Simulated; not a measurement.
# YCo2B2: structure and electronic properties, part 4 of 4

Aim: for YCo2B2, relax cell and atoms and see whether it has a gap, which orbitals make up the states near it and how charge is shared.

DFT r2SCAN, scalar-relativistic, plane waves, PAW. Earlier steps stand in the parts before.

### 5 Bands, states and charges

input.yaml reads:

```yaml
crystal:
  lattice:
    - [-1.7657592738, 1.7657592738, 4.7111765243]
    - [1.7657592738, -1.7657592738, 4.7111765243]
    - [1.7657592738, 1.7657592738, -4.7111765243]
  atoms:
    - { symbol: "Y", position: [0.0, 0.0, 0.0] }
    - { symbol: Co, position: [0.75, 0.25, 0.5] }
    - { symbol: Co, position: [0.25, 0.75, 0.5] }
    - { symbol: B, position: [0.3450822226, 0.3450822226, 0.0] }
    - { symbol: B, position: [0.6549177774, 0.6549177774, 0.0] }
basis:
  ecutwfc: 500
kpoints:
  mp_grid: { grid: [14, 14, 14] }
  band_path:
    path:
      - [[0.0, 0.0, 0.0], [0.0, 0.0, 0.5], [0.25, 0.25, 0.25], [0.0, 0.5, 0.0], [0.0, 0.0, 0.0], [0.5, 0.5, -0.5], [0.28511917, 0.71488083, -0.28511917]]
      - [[-0.28511917, 0.28511917, 0.28511917], [0.0, 0.0, 0.0]]
      - [[0.0, 0.0, 0.5], [-0.07023834, 0.07023834, 0.5]]
      - [[0.5, 0.5, -0.07023834], [0.5, 0.5, -0.5]]
    npoints: 14
hamiltonian:
  xc: r2scan
scf:
  occupations: { method: gaussian, width: 0.1 }
  n_extra_bands: 12
output:
  forces: true
  stress: true
  eigenvalues: true
  populations: true
  dos: { projected: true, de: 0.02, nscf_kmesh: { grid: [21, 21, 21] } }
  bader: true
  write_density: true
  write_potential: true
  elf: true
  volumetric_format: npy
```

The run is started by

```
$ dft run input.yaml --threads 1 --pin off --max-ram 2560MiB --backend cpu --events-out ev --progress --plain --runs-dir out
```

Log:

```text
Warning: RAYON_NUM_THREADS=1 ignored (pool sized by the plan → 1); use --threads N
scf.n_extra_bands = 12 over 26 filled bands (N_el = 51.0): the run solves 38 bands
Engine: dft, aarch64-unknown-linux-gnu
Pseudopotentials: kind: paw
Pseudopotential: Y, paw, valence charge 11, recommended cutoff 500 eV (meta_gga), Y.paw
Pseudopotential: Co, paw, valence charge 17, recommended cutoff 500 eV (meta_gga), Co.paw
Pseudopotential: B, paw, valence charge 3, recommended cutoff 500 eV (meta_gga), B.paw
Functional definition: r2SCAN
  parameter k0 = 0.174
  parameter k1 = 0.065
  parameter a1 = 4.9479
  exchange = r2scan_x(k0 = k0, k1 = k1, a1 = a1)
  correlation = r2scan_c
Crystal: 5 atoms, lattice volume = 58.756 Å³
Basis set: ecut = 500 eV, 1517 PW (Γ), exchange–correlation on 160×160×160 points (64 copies of the dense FFT grid, shifted against one another)
Bands: 38, of which v1, the nominal top of the filled ones, is band 26 counted from 1 (25 counted from 0)
Symmetry: 16 space group operations
Space group: I4/mmm (ITA 139), of the structure as read, at distance tolerance 3.9e-5 Å
k-points: 244 of 2744
Non-local potential: Y, projectors of the file, l = 0: 3, l = 1: 2, l = 2: 2, l = 3: 1
Non-local potential: Co, projectors of the file, l = 0: 3, l = 1: 2, l = 2: 3, l = 3: 1
Non-local potential: B, projectors of the file, l = 0: 2, l = 1: 2, l = 2: 1
PAW form: soft (Blöchl's): semilocal exchange-correlation on the pseudo side does not see the compensation charge
PAW frozen core: Y, regenerated for the run's functional (the file was generated under x = pbe(κ = 0.804, μ = 0.2195149727645171), c = pbe(β = 0.06672455060314922))
PAW frozen core: Co, regenerated for the run's functional (the file was generated under x = pbe(κ = 0.804, μ = 0.2195149727645171), c = pbe(β = 0.06672455060314922))
PAW frozen core: B, regenerated for the run's functional (the file was generated under x = pbe(κ = 0.804, μ = 0.2195149727645171), c = pbe(β = 0.06672455060314922))
PAW one-centre angular grid: Y, 590 points (default); XC on 160 Gauss nodes
PAW one-centre angular grid: Co, 590 points (default); XC on 160 Gauss nodes
PAW one-centre angular grid: B, 302 points (default); XC on 160 Gauss nodes
Initial density: superposition of atomic densities (neutral atoms: chi_scale 0, normalization atom), corrected by the library's trained network
Initial wavefunctions: pseudopotential atomic-orbital guess
Functional: x = r2scan, c = r2scan; τ floored in thin density (d = 2e-4 eV/Å³)
SCF iter   1: F=—  HF=-14438.484494 eV  |F-HF|=—  |Δ(HF+E_count)|=         —  Δρ=2.85e-2  dr2=4.52e-1  dr2_τ=2.42e-1  ethr=1.77e-3  ⟨swp⟩=5.7  Hψ=37407  notcnv=0  defer=251
preconditioner: auto → Kerker (q_TF=auto, 2.665 Å⁻¹)  [metal: Δε(μ)=0.010 eV  Ē_g=12.784 eV  σ=0.100 eV  W_gap=0.06  n_scr=14 (ndim 8)  ℏωp=27.8 eV  f_vac=0.000  D(μ)=1.27/eV (n_scr^D=10)]
SCF iter   2: F=—  HF=-14438.634703 eV  |F-HF|=—  |Δ(HF+E_count)|=   1.50e-1  Δρ=2.72e-2  dr2=2.46e-1  dr2_τ=3.72e-3  ethr=8.87e-4  ⟨swp⟩=2.5  Hψ=17154  notcnv=0  defer=1135
SCF iter   3: F=—  HF=-14438.605904 eV  |F-HF|=—  |Δ(HF+E_count)|=   2.88e-2  Δρ=9.11e-3  dr2=7.08e-2  dr2_τ=2.67e-4  ethr=4.82e-4  ⟨swp⟩=2.0  Hψ=12484  notcnv=0  defer=1135
SCF iter   4: F=—  HF=-14438.599745 eV  |F-HF|=—  |Δ(HF+E_count)|=   6.16e-3  Δρ=3.35e-3  dr2=5.43e-3  dr2_τ=2.02e-4  ethr=1.39e-4  ⟨swp⟩=1.2  Hψ=9368  notcnv=0  defer=1135
SCF iter   5: F=—  HF=-14438.600321 eV  |F-HF|=—  |Δ(HF+E_count)|=   5.76e-4  Δρ=1.21e-3  dr2=1.74e-3  dr2_τ=8.46e-5  ethr=1.06e-5  ⟨swp⟩=2.4  Hψ=13465  notcnv=0  defer=1122
SCF iter   6: F=—  HF=-14438.600249 eV  |F-HF|=—  |Δ(HF+E_count)|=   7.14e-5  Δρ=1.31e-3  dr2=1.08e-3  dr2_τ=9.55e-6  ethr=3.42e-6  ⟨swp⟩=2.0  Hψ=11181  notcnv=0  defer=1122
SCF iter   7: F=—  HF=-14438.600215 eV  |F-HF|=—  |Δ(HF+E_count)|=   3.42e-5  Δρ=5.66e-4  dr2=1.65e-4  dr2_τ=2.49e-6  ethr=2.11e-6  ⟨swp⟩=1.0  Hψ=8737  notcnv=0  defer=1121
SCF iter   8: F=—  HF=-14438.600212 eV  |F-HF|=—  |Δ(HF+E_count)|=   2.57e-6  Δρ=9.07e-5  dr2=3.29e-6  dr2_τ=2.46e-8  ethr=3.24e-7  ⟨swp⟩=1.3  Hψ=8579  notcnv=0  defer=1121
SCF iter   9: F=—  HF=-14438.600203 eV  |F-HF|=—  |Δ(HF+E_count)|=   9.82e-6  Δρ=8.72e-6  dr2=2.66e-8  dr2_τ=6.78e-9  ethr=1.96e-10  ⟨swp⟩=12.6  Hψ=63683  notcnv=0
SCF iter  10: F=-14438.600203 eV  HF=-14438.600203 eV  |F-HF|=1.68e-8  |Δ(HF+E_count)|=   1.82e-8  Δρ=7.51e-6  dr2=2.25e-8  dr2_τ=6.59e-10  ethr=5.22e-11  ⟨swp⟩=5.9  Hψ=48169  notcnv=0
SCF 1 converged in 10 iterations: F = -14438.600203 eV  dr2 = 2.25e-8
NSCF: frozen V_eff on 130 k-points
NSCF: frozen V_eff on 726 k-points
SCF converged after 10 iterations
Free energy (F): -14438.600203 eV
Harris-Foulkes:  -14438.600203 eV  (|F-HF|=1.68e-8)
Internal energy: -14438.593175 eV  (E = F + TS)
E sigma→0 (E₀):  -14438.596689 eV
Entropy (-TS):   -0.007027 eV (-1.405 meV/atom)
Fermi energy:    14.658513 eV
--- Per-component energies (eV) ---
  E_band       = -692.939613
  E_kinetic    = 1319.842073
  E_local      = -8515.198408  (includes V_loc(G=0)·N_el)
  E_nonlocal   = 978.899313
  E_hartree    = 3658.727084
  E_xc         = -550.701984
  E_vxc        = -771.599387  (∫ρ·V_xc dr)
  E_paw        = -6047.392589  (= ΣΔE_a)
  E_vpaw       = -1068.430931  (= ΣTr[D̂ρ^β])
  E_aug_tail   = 0.000065  (compensation charges beyond the density's cutoff)
  E_vtau       = 46.110896  (kinetic-family band-sum trace: ∫τ·v_τ [+ j·A + Jᵃ·Aᵃ] dr)
  E_ewald      = -5281.987480
  E_core_change = -0.781250  (= ΣΔE_core)
  E_smearing   = -0.007027  (= −TS)
  E_closure    = 0.000000  (closes the sum)
  Σ components = -14438.600203   (vs F -14438.600203, Δ=0.00e0)
--- Forces (eV/Å), atoms counted from 1 ---
  atom   1  Y     -0.00000000     0.00000000     0.00000000
  atom   2  Co     0.00000000     0.00000000     0.00000000
  atom   3  Co     0.00000000     0.00000000     0.00000000
  atom   4  B      0.00000000     0.00000000     0.00104265
  atom   5  B     -0.00000000     0.00000000    -0.00104265
  max |Σ_I F_I| component: 6.94e-18 eV/Å
--- Stress (GPa, compression-positive) ---
        0.016375       0.000000       0.000000
        0.000000       0.016375      -0.000000
        0.000000       0.000000       0.006706
  P = ⅓ Tr σ = 0.0132 GPa (0.132 kbar)
--- Band table (eV; the first three rows and the last of 244) ---
  k-point 0: bands = ["-83.9370", "-83.9003", "-45.9238", "-45.9238", "-45.7601", "-45.7601", "-45.6088", "-45.5700", "-29.0577", "-8.4315", "-8.3094", "-8.3094", "3.4437", "7.3512", "9.2330", "10.8571", "10.8571", "11.1765", "11.6137", "12.3594", "12.3594", "13.4855", "13.9271", "14.1590", "14.1590", "14.3410", "14.8098", "15.0324", "19.4956", "19.4956", "19.7371", "20.7239", "21.3417", "21.3417", "21.8430", "22.9151", "22.9660", "24.2329"]
  k-point 1: bands = ["-83.9361", "-83.9012", "-45.9249", "-45.9149", "-45.7694", "-45.7592", "-45.6079", "-45.5710", "-29.0548", "-8.4266", "-8.3302", "-8.3257", "3.5766", "7.3632", "9.3567", "10.7065", "10.9083", "11.2845", "11.4898", "12.1262", "12.5391", "13.4203", "13.8447", "13.9740", "14.1140", "14.3842", "14.8708", "15.2126", "18.4501", "19.5912", "20.3906", "20.7471", "20.7747", "21.3445", "22.2567", "23.1481", "23.4007", "24.3838"]
  k-point 2: bands = ["-83.9335", "-83.9038", "-45.9281", "-45.8899", "-45.7955", "-45.7568", "-45.6052", "-45.5737", "-29.0468", "-8.4129", "-8.3857", "-8.3711", "3.9619", "7.4006", "9.6611", "10.4502", "11.0567", "11.3403", "11.4607", "11.4696", "12.8046", "13.3140", "13.6337", "13.7223", "13.9915", "14.4696", "15.0344", "15.4399", "17.2871", "19.8197", "20.2058", "20.6888", "20.8999", "21.3533", "21.9991", "23.2864", "24.6000", "25.0498"]
  k-point 243: bands = ["-83.9370", "-83.9003", "-45.9238", "-45.9238", "-45.7601", "-45.7601", "-45.6089", "-45.5700", "-29.0561", "-8.4782", "-8.3081", "-8.3081", "4.3442", "6.2505", "9.0480", "10.6007", "10.6007", "11.1961", "11.4954", "12.3840", "12.3840", "12.5618", "13.9294", "14.9169", "14.9169", "15.0324", "16.0141", "16.2841", "18.5153", "18.9219", "18.9219", "19.6215", "20.9327", "21.2530", "21.2530", "23.2083", "23.5544", "26.0945"]
--- Löwdin populations: 5 sites ---
  site symbol       q [e]
     0      Y     10.3893
     1     Co     16.3723
     2     Co     16.3723
     3      B      3.7981
     4      B      3.7981
  spilling = 0.005293 (of n_electrons = 51.000000)
--- Bader charges: 5 sites ---
  site symbol  charge [e]  shift [e]
     0      Y      1.7740     0.0000
     1     Co     -0.2341     0.0156
     2     Co     -0.2341     0.0156
     3      B     -0.6529     0.0156
     4      B     -0.6529     0.0156
  estimated error of the sums over rays = 8.6e-4 e
```

It took 4.2 min on 1 thread of Arm Neoverse V2, shared host; peak memory 1.5 GiB.

By site:

```tsv
atom	Löwdin electrons	Bader charge (e)	Bader volume (Å³)
Y1	10.39	+1.77	13.9
Co2	16.37	-0.23	11.4
Co3	16.37	-0.23	11.4
B4	3.80	-0.65	11.1
B5	3.80	-0.65	11.1
```

The Löwdin counts miss 0.27 of the 51 electrons, which the atomic orbitals do not span, so they are no charges.

From bands.tsv, the levels nearest the Fermi level at the path's corners, in eV from the Fermi level:

| point | band 23 | band 24 | band 25 | band 26 | band 27 | band 28 | band 29 | band 30 |
| --- | --- | --- | --- | --- | --- | --- | --- | --- |
| Γ | -0.73 | -0.50 | -0.50 | -0.32 | 0.15 | 0.37 | 4.84 | 4.84 |
| X | -1.88 | -1.05 | -0.89 | -0.87 | 0.13 | 0.97 | 1.09 | 2.74 |
| P | -1.84 | -0.89 | -0.87 | -0.46 | -0.46 | 1.06 | 1.06 | 2.63 |
| N | -1.91 | -1.78 | -0.64 | -0.55 | 1.70 | 2.13 | 3.63 | 3.98 |
| Γ | -0.73 | -0.50 | -0.50 | -0.32 | 0.15 | 0.37 | 4.84 | 4.84 |
| M | -0.73 | 0.26 | 0.26 | 0.37 | 1.36 | 1.63 | 3.86 | 4.26 |
| S | -1.72 | -1.67 | -1.25 | 0.81 | 1.75 | 1.77 | 3.74 | 3.89 |
| S0 | -1.72 | -1.67 | -1.25 | 0.81 | 1.75 | 1.77 | 3.74 | 3.89 |
| Γ | -0.73 | -0.50 | -0.50 | -0.32 | 0.15 | 0.37 | 4.84 | 4.84 |
| X | -1.88 | -1.05 | -0.89 | -0.87 | 0.13 | 0.97 | 1.09 | 2.74 |
| R | -1.85 | -1.39 | -0.90 | -0.39 | 0.20 | 1.09 | 1.13 | 2.78 |
| G | -1.85 | -1.39 | -0.90 | -0.39 | 0.20 | 1.09 | 1.13 | 2.78 |
| M | -0.73 | 0.26 | 0.26 | 0.37 | 1.36 | 1.63 | 3.86 | 4.26 |

Counts of states by energy window (eV from the Fermi level), total and by projection:

```
from  to  total  Y 4d  Co 3d  B 2s  B 2p
  -8  -7   1.68  0.19   0.40  0.89  0.08
  -7  -6   0.04  0.00   0.01  0.03  0.00
  -6  -5   1.43  0.11   0.52  0.05  0.56
  -5  -4   2.60  0.16   1.23  0.09  0.91
  -4  -3   6.13  0.41   3.82  0.07  1.60
  -3  -2   4.47  0.19   2.95  0.04  1.09
  -2  -1   5.53  0.37   4.74  0.05  0.27
  -1   0   2.85  0.38   2.00  0.05  0.35
   0   1   2.10  0.65   0.90  0.05  0.39
   1   2   3.24  0.90   1.47  0.07  0.66
   2   3   1.26  0.50   0.31  0.06  0.34
   3   4   1.49  0.48   0.28  0.14  0.52
   4   5   1.99  0.85   0.28  0.13  0.63
   5   6   3.76  1.95   0.35  0.27  1.01
```

A further 26 or so states lie below the table's range.

The maps below are laid out on this run's own conventional cell (a, b, c = 3.532, 3.532, 9.422 Å).

Density in a lattice plane of the grid's cell (edges 3.53 and 9.42 Å, at 0.000 of the third edge), which holds Y and Co and B.

Ten even steps from ' ' (0.08 e/Å³) to '@' (50.78 e/Å³):
```
                
                
                
        ::      
      ::@@::    
        ::      
                
                
                
                
                
                
                
        ::      
      ::@@::    
        ::      
                
                
                
                
```
Columns run along the first of these edges and rows up along the second, over one cell in 8 and 20 even steps from the bottom left corner. Atoms in the plane (fractional): Y at (0.00, 0.00), Co at (0.50, 0.75), Co at (0.50, 0.25), B at (0.00, 0.35), B at (0.00, 0.65).

ELF in the same plane.

Values, 12 rows by 6 columns:
```
0.79 0.50 0.12 0.35 0.12 0.49
0.13 0.20 0.16 0.20 0.16 0.20
0.55 0.39 0.43 0.98 0.43 0.39
0.00 0.64 0.26 0.20 0.26 0.64
0.57 0.70 0.51 0.35 0.51 0.70
0.50 0.38 0.13 0.06 0.13 0.38
0.57 0.70 0.51 0.35 0.51 0.70
0.00 0.64 0.26 0.20 0.26 0.64
0.55 0.39 0.43 0.98 0.43 0.39
0.13 0.20 0.16 0.20 0.16 0.20
0.79 0.49 0.12 0.35 0.12 0.50
0.32 0.86 0.15 0.06 0.15 0.86
```
Columns run along the first of these edges and rows up along the second, over one cell in 6 and 12 even steps from the bottom left corner. Atoms in the plane (fractional): Y at (0.00, 0.00), Co at (0.50, 0.75), Co at (0.50, 0.25), B at (0.00, 0.35), B at (0.00, 0.65).

Both are smooth fields of the valence electrons: close to the nuclei they are not physical.

Maxima of ELF outside the ion cores: 0.73 beside B, off the lines to its neighbours, 0.8 Å from B; 0.68 in the shell around B, 0.9 Å from B.

### 6 Results

The summary covers parts 1 to 4. Changes of volume or cell count from the first structure of part 1.

| quantity | value |
| --- | --- |
| relaxed cell (conventional) | a = 3.532 Å, b = 3.532 Å, c = 9.422 Å, α = 90.00°, β = 90.00°, γ = 90.00° |
| space group (0.01 Å) | I4/mmm (No. 139) |
| volume | 11.75 Å³/atom |
| gap | none (metal) |
| states at the Fermi level | 1.44 per eV per cell |
| Bader charges | Y +1.77, Co -0.23, B -0.65 e |

In words: The relaxed volume is 0.8 % smaller than at the start. The start is a reported cell, which holds thermal expansion that this zero-temperature run lacks. Bands cross the Fermi level: a metal at this level of theory. Of the projected weight within 0.25 eV of the Fermi level, the largest part is Co 3d (49 %) and Y 4d (24 %). Bader charges reach 1.8 e, so charge transfer in this metal is strong. A spin-polarised run here lost its starting moments, which speaks against magnetism, though one start doesn't rule it out.
